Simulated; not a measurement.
**CsSn: a trial structure relaxed**

Aim: relax CsSn from this start, structure listed in a database for this formula (I4_1/acd, No. 142), and see where it ends.

Program: an electronic-structure code. Level of theory: DFT PBE, scalar-relativistic, plane waves, PAW. These are calculated values, not measurements.

## Step 1: Starting point

It takes space group I4_1/acd (No. 142, tetragonal). The conventional cell has a = 12.280 Å, b = 12.280 Å, c = 20.072 Å, α = 90.00°, β = 90.00°, γ = 90.00°. Cs (site symmetry 2) has 6 Sn at 4.04 to 4.19 Å and 5 Cs at 4.17 to 4.38 Å as nearest neighbours. Cs (site symmetry 2) is surrounded by 8 Sn at 4.07 to 4.16 Å and 4 Cs at 4.17 to 4.38 Å. Sn (site symmetry 1) is surrounded by 3 Sn at 2.96 Å.

Coordinates:

```
Cs Sn
1.0
    -6.13984    6.13984   10.03578
     6.13984   -6.13984   10.03578
     6.13984    6.13984  -10.03578
Cs Sn
16 16
Direct
  0.87969 0.37969 0.25937
  0.12969 0.37031 0.00000
  0.37031 0.12969 0.00000
  0.12031 0.62031 0.74063
  0.87031 0.87031 0.24063
  0.62031 0.87969 0.50000
  0.37969 0.12031 0.50000
  0.62969 0.62969 0.75937
  0.12500 0.73369 0.10869
  0.48369 0.87500 0.10869
  0.76631 0.37500 0.89131
  0.62500 0.01631 0.89131
  0.62500 0.51631 0.39131
  0.26631 0.37500 0.39131
  0.98369 0.87500 0.60869
  0.12500 0.23369 0.60869
  0.59410 0.25899 0.45752
  0.36342 0.69853 0.45752
  0.24101 0.90590 0.54248
  0.65590 0.61342 0.16490
  0.44853 0.49101 0.83510
  0.00899 0.05147 0.16490
  0.88658 0.84410 0.83510
  0.80147 0.13658 0.54248
  0.15590 0.99101 0.04248
  0.38658 0.55147 0.04248
  0.50899 0.34410 0.95752
  0.09410 0.63658 0.33510
  0.30147 0.75899 0.66490
  0.74101 0.19853 0.33510
  0.86342 0.40590 0.66490
  0.94853 0.11342 0.95752
```

## Step 2: Quick check of gap, pressure and forces

Input file input.yaml:

```yaml
crystal:
  lattice:
    - [-6.1398394075, 6.1398394075, 10.0357775108]
    - [6.1398394075, -6.1398394075, 10.0357775108]
    - [6.1398394075, 6.1398394075, -10.0357775108]
  atoms:
    - { symbol: Cs, position: [0.87968678, 0.37968678, 0.25937356] }
    - { symbol: Cs, position: [0.12968678, 0.37031322, 0.0] }
    - { symbol: Cs, position: [0.37031322, 0.12968678, 0.0] }
    - { symbol: Cs, position: [0.12031322, 0.62031322, 0.74062644] }
    - { symbol: Cs, position: [0.87031322, 0.87031322, 0.24062644] }
    - { symbol: Cs, position: [0.62031322, 0.87968678, 0.5] }
    - { symbol: Cs, position: [0.37968678, 0.12031322, 0.5] }
    - { symbol: Cs, position: [0.62968678, 0.62968678, 0.75937356] }
    - { symbol: Cs, position: [0.125, 0.73368666, 0.10868667] }
    - { symbol: Cs, position: [0.48368666, 0.875, 0.10868667] }
    - { symbol: Cs, position: [0.76631334, 0.375, 0.89131334] }
    - { symbol: Cs, position: [0.625, 0.01631333, 0.89131334] }
    - { symbol: Cs, position: [0.625, 0.51631334, 0.39131334] }
    - { symbol: Cs, position: [0.26631334, 0.375, 0.39131334] }
    - { symbol: Cs, position: [0.98368666, 0.875, 0.60868666] }
    - { symbol: Cs, position: [0.125, 0.23368666, 0.60868666] }
    - { symbol: Sn, position: [0.59409795, 0.25899413, 0.45751954] }
    - { symbol: Sn, position: [0.36342159, 0.69852541, 0.45751954] }
    - { symbol: Sn, position: [0.24100587, 0.90590205, 0.54248046] }
    - { symbol: Sn, position: [0.65590205, 0.61342159, 0.16489618] }
    - { symbol: Sn, position: [0.44852541, 0.49100587, 0.83510382] }
    - { symbol: Sn, position: [0.00899413, 0.05147459, 0.16489618] }
    - { symbol: Sn, position: [0.88657841, 0.84409795, 0.83510382] }
    - { symbol: Sn, position: [0.80147459, 0.13657841, 0.54248046] }
    - { symbol: Sn, position: [0.15590205, 0.99100587, 0.04248046] }
    - { symbol: Sn, position: [0.38657841, 0.55147459, 0.04248046] }
    - { symbol: Sn, position: [0.50899413, 0.34409795, 0.95751954] }
    - { symbol: Sn, position: [0.09409795, 0.63657841, 0.33510382] }
    - { symbol: Sn, position: [0.30147459, 0.75899413, 0.66489618] }
    - { symbol: Sn, position: [0.74100587, 0.19852541, 0.33510382] }
    - { symbol: Sn, position: [0.86342159, 0.40590205, 0.66489618] }
    - { symbol: Sn, position: [0.94852541, 0.11342159, 0.95751954] }
basis:
  ecutwfc: 420
kpoints:
  mp_grid: { grid: [2, 2, 2] }
hamiltonian:
  xc: pbe
scf:
  occupations: { method: gaussian, width: 0.1 }
  lower_state_search: "off"
output:
  forces: true
  stress: true
  eigenvalues: true
```

On the command line:

```bash
dft run input.yaml --threads 4 --pin off --max-ram 10240MiB --backend cpu --events-out ev --progress --plain --runs-dir out
```

Standard output, shortened:

```text
Warning: RAYON_NUM_THREADS=4 ignored (pool sized by the plan → 4); use --threads N
[...]
Pseudopotentials: kind: paw
Pseudopotential: Cs, paw, valence charge 9, recommended cutoff 420 eV (normal), Cs.paw
Pseudopotential: Sn, paw, valence charge 14, recommended cutoff 420 eV (normal), Sn.paw
Functional definition: PBE
[...]
Crystal: 32 atoms, lattice volume = 1513.300 Å³
Basis set: ecut = 420 eV, 29521 PW (Γ), exchange–correlation on 180×180×180 points (8 copies of the dense FFT grid, shifted against one another)
Bands: 221, of which v1, the nominal top of the filled ones, is band 184 counted from 1 (183 counted from 0)
Symmetry: 16 space group operations
Space group: I41/acd (ITA 142), of the structure as read, at distance tolerance 1.1e-4 Å
k-points: 4 of 8
[...]
SCF iter   1: F=—  HF=-187129.897461 eV  |F-HF|=—  |Δ(HF+E_count)|=         —  Δρ=1.67e-3  dr2=1.08e-1  ethr=1.77e-3  ⟨swp⟩=10.8  Hψ=4662  notcnv=0
[...]
SCF iter   8: F=-187129.900776 eV  HF=-187129.900776 eV  |F-HF|=1.79e-8  |Δ(HF+E_count)|=   5.30e-7  Δρ=1.34e-6  dr2=3.25e-8  ethr=2.72e-11  ⟨swp⟩=13.5  Hψ=4533  notcnv=0
[...]
SCF converged after 8 iterations
Free energy (F): -187129.900776 eV
[...]
E sigma→0 (E₀):  -187129.900776 eV
Fermi energy:    6.186638 eV
[...]
--- Forces (eV/Å), atoms counted from 1 ---
  atom   1  Cs    -0.00242266    -0.00242266     0.00000000
  atom   2  Cs     0.00242266    -0.00242266    -0.00000000
  atom   3  Cs    -0.00242266     0.00242266    -0.00000000
  atom   4  Cs     0.00242266     0.00242266     0.00000000
  atom   5  Cs     0.00242266     0.00242266     0.00000000
  atom   6  Cs    -0.00242266     0.00242266    -0.00000000
  atom   7  Cs     0.00242266    -0.00242266    -0.00000000
  atom   8  Cs    -0.00242266    -0.00242266     0.00000000
[...]
--- Stress (GPa, compression-positive) ---
        0.454928       0.000000       0.000000
        0.000000       0.454928      -0.000000
        0.000000       0.000000       0.425082
  P = ⅓ Tr σ = 0.4450 GPa (4.450 kbar)
--- Band table (eV) ---
[...]
```

Wall time 15 s (4 threads of Intel Xeon 6975P-C (Granite Rapids), shared host); peak memory 6.4 GiB.

Read-out: pressure 0.4 GPa, largest force 0.29 eV/Å, gap on this mesh 0.78 eV. By this gap the next run takes a mesh of 4×4×4 and a smearing of 0.02 eV.

[end of part 1 of 2]
